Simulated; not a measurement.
**Li (P2_13): relaxation of the ions, by script**

Where do the atoms of Li (P2_13) settle in the given cell? Aim: a relaxation of the ions, for Li (P2_13), run from a script.

All numbers are computed with the Python package of the program. Level of theory: DFT PBEsol+D4, plane waves, PAW.

**1. Starting point**

Symmetry: P2_13, No. 198, cubic system. Conventional cell: a = 4.454 Å, b = 4.454 Å, c = 4.454 Å, α = 90.00°, β = 90.00°, γ = 90.00°. Li (site symmetry 3) is surrounded by 6 Li at 2.73 Å.

The script reads li.xyz:

```xyz
4
Lattice="4.45444033 0.0 0.0 0.0 4.45444033 0.0 0.0 0.0 4.45444033" Properties=species:S:1:pos:R:3 pbc="T T T"
Li    3.89571097    0.55872936    2.78594953
Li    1.66849081    1.66849081    1.66849081
Li    0.55872936    2.78594953    3.89571097
Li    2.78594953    3.89571097    0.55872936
```

**2. The script**

The input, relax_li.py:

```python
"""Geometry optimisation of Li from a disturbed start."""

from dataclasses import dataclass
import warnings

import dft as az
from ase import Atoms
from ase.neighborlist import neighbor_list
import numpy as np


@dataclass
class Options:
    functional: str = "pbesol"
    vdw: str = "d4"
    cutoff: int = 550
    filling: str = "cold"
    smearing_width: float = 0.05


cfg = Options()


def main() -> None:
    warnings.simplefilter("ignore", az.DeckWarning)

    cell = az.Crystal.from_extxyz("li.xyz")

    model = (
        cell.calculation()
        .functional(cfg.functional, dispersion=cfg.vdw)
        .basis(cfg.cutoff)
        .kpoints(5)
        .occupations(cfg.filling, width=cfg.smearing_width)
        .relax(random_displacement=True, displacement_amplitude=0.1, displacement_seed=117)
        .band_table()
    )
    steps = []


    def collect(event):
        if event["event"] == "relax_step":
            steps.append(event["data"])


    out = model.session().plan().execute(on_event=collect)
    rep = out.report
    print("step   energy (eV)     max comp. (eV/A)  SCF")
    for s in steps:
        print(f"{s['step']:4d} {s['lagrangian_ev']:15.5f} {s['allowed_force_max_ev_ang']:12.4f} {s['n_scf']:5d}")

    first, last = steps[0], steps[-1]
    symbols = [site.symbol for site in out.lattice.sites]
    print(f"energy gained {first['lagrangian_ev'] - last['lagrangian_ev']:.4f} eV in {len(steps) - 1} steps")

    moved = np.linalg.norm(np.array(last["positions_ang"]) - np.array(first["positions_ang"]), axis=1)
    print("displacement by atom (A):", " ".join(f"{s}:{d:.3f}" for s, d in zip(symbols, moved)))

    final = Atoms(symbols, positions=last["positions_ang"], cell=out.lattice.cell_ang, pbc=True)
    i, j, d = neighbor_list("ijd", final, 4.5)
    print("neighbours within 1.1 times the shortest distance of each atom (A)")
    for atom in range(len(final)):
        near = [m for m in np.argsort(d) if i[m] == atom]
        shell = [m for m in near if d[m] < 1.1 * d[near[0]]]
        print(f"{symbols[atom]}{atom} ({len(shell)}):", ", ".join(f"{symbols[j[m]]} {d[m]:.3f}" for m in shell))

    energy = rep["free_energy_ev"]
    print("Li: {:.6f} eV = {:.6f} Ry = {:.6f} Ha".format(energy, energy / 13.605693, energy / 27.211386))
    print("Fermi level {:.4f} eV, {} k-points, {} symmetry operations".format(rep["fermi_energy_ev"], rep["n_kpoints"], rep["n_symmetry_ops"]))

    fermi = rep["fermi_energy_ev"]
    print("levels less the Fermi level (eV) at the first k-points")
    for k, levels in list(zip(rep["kpoints_frac"], rep["eigenvalues_ev"]))[:3]:
        print("k = ({:.3f}, {:.3f}, {:.3f})".format(*k))
        print("   ", " ".join(f"{e - fermi:.3f}" for e in levels))


if __name__ == "__main__":
    main()
```

**3. What the engine is handed**

The engine receives this input:

```yaml
crystal:
  lattice:
    - [4.45444033, 0.0, 0.0]
    - [0.0, 4.45444033, 0.0]
    - [0.0, 0.0, 4.45444033]
  atoms:
    - { symbol: Li, position: [0.8745679998815924, 0.1254320001184077, 0.6254320012408832] }
    - { symbol: Li, position: [0.3745680010040678, 0.3745680010040678, 0.3745680010040678] }
    - { symbol: Li, position: [0.1254320001184077, 0.6254320012408832, 0.8745679998815924] }
    - { symbol: Li, position: [0.6254320012408832, 0.8745679998815924, 0.1254320001184077] }
basis:
  ecutwfc: 550.0
kpoints:
  mp_grid:
    grid: [5, 5, 5]
hamiltonian:
  xc: pbesol
  dispersion: d4
scf:
  occupations:
    method: cold
    width: 0.05
relax:
  random_displacement:
    amplitude: 0.1
    seed: 117
output:
  eigenvalues: true
```

**4. Launch**

Started as:

```bash
$ python relax_li.py
```

The log of the run:

```text
step   energy (eV)     max comp. (eV/A)  SCF
   1      -810.94509       0.2326     4
   2      -811.06470       0.2334     4
   3      -811.35271       0.2942     4
   4      -811.69637       0.2848     3
   5      -811.95961       0.1499     4
   6      -812.04716       0.0060     4
   7      -812.04716       0.0060     2
energy gained 1.1021 eV in 6 steps
displacement by atom (A): Li:0.883 Li:0.880 Li:0.946 Li:0.946
neighbours within 1.1 times the shortest distance of each atom (A)
Li0 (12): Li 3.144, Li 3.145, Li 3.146, Li 3.146, Li 3.148, Li 3.148, Li 3.151, Li 3.152, Li 3.154, Li 3.154, Li 3.154, Li 3.156
Li1 (12): Li 3.142, Li 3.145, Li 3.146, Li 3.146, Li 3.147, Li 3.147, Li 3.153, Li 3.153, Li 3.154, Li 3.154, Li 3.154, Li 3.158
Li2 (12): Li 3.142, Li 3.143, Li 3.145, Li 3.147, Li 3.147, Li 3.148, Li 3.152, Li 3.152, Li 3.153, Li 3.154, Li 3.156, Li 3.158
Li3 (12): Li 3.143, Li 3.144, Li 3.145, Li 3.147, Li 3.147, Li 3.148, Li 3.151, Li 3.152, Li 3.153, Li 3.154, Li 3.156, Li 3.156
Li: -812.047160 eV = -59.684366 Ry = -29.842183 Ha
Fermi level 0.5349 eV, 63 k-points, 1 symmetry operations
levels less the Fermi level (eV) at the first k-points
k = (0.000, 0.000, 0.000)
    -45.864 -45.846 -45.846 -45.846 -3.228 1.695 1.695 1.695 4.625 4.625
k = (0.000, 0.000, 0.200)
    -45.862 -45.848 -45.846 -45.846 -2.996 0.454 1.993 1.993 4.547 4.547
k = (0.000, 0.000, 0.400)
    -45.858 -45.852 -45.846 -45.846 -2.298 -1.130 2.884 2.884 4.357 4.359
```

It took 45 s on 1 thread of Arm Neoverse V2, shared host; peak memory 0.47 GiB.

Lines on the test bed's own set-up are left out of the output.

**5. Size and end state of the run**

The report of the run holds:

| item | value |
| --- | --- |
| SCF cycles in all | 25 |
| k-points solved | 63 |
| plane waves | 2553 |
| bands | 10 |
| valence electrons | 12 |
| free energy (eV) | -812.04716 |
| Fermi level (eV) | 0.535 |
| lowest empty less highest filled level on the mesh, by band count (eV) | -1.901 |

**6. How the relaxation went**

Step by step:

```csv
step,E - E(step 1) (eV/cell),largest force component (eV/Å)
1,0.0000,0.2326
2,-0.1196,0.2334
3,-0.4076,0.2942
4,-0.7513,0.2848
5,-1.0145,0.1499
6,-1.1021,0.0060
7,-1.1021,0.0060
```

Step 1 is the start.

**7. What came out**

```
                    quantity                             value
                 free energy  -812.0472 eV (-203.0118 eV/atom)
     moves of the relaxation                                 5
               energy gained                    275.5 meV/atom
last largest force component                       0.0060 eV/Å
```

What this shows: The relaxation took 5 moves; the largest shift is 0.946 Å. Within 0.02 Å the atoms end in space group Fm-3m, from P1 at the start. So large a move can change the bonding: the results belong to the relaxed structure. What to keep in mind:
- The computed bands are complete only to about 3.1 eV above the Fermi level.
- For a metal this k-point mesh is coarse: on a finer one energies can move by several to tens of meV an atom and pressures by half a GPa or more, differences at one mesh by less.
- The zero of the levels is a convention of the potentials, so an absolute Fermi energy is no work function.
- Energies along a relaxation are free energies. A last row that repeats the one before re-solves the same geometry more tightly.
- The first row is the displaced cell, and groups found at tight tolerances show what the force threshold leaves of the kick.
- Within a few hundredths of an angstrom the cell has the higher group P4_132; the lower one is a small distortion.
- The cell relaxed to the group Fm-3m; tensors and edges are in the axes of the typed cell.
- This isn't the structure that Li takes at ambient conditions.
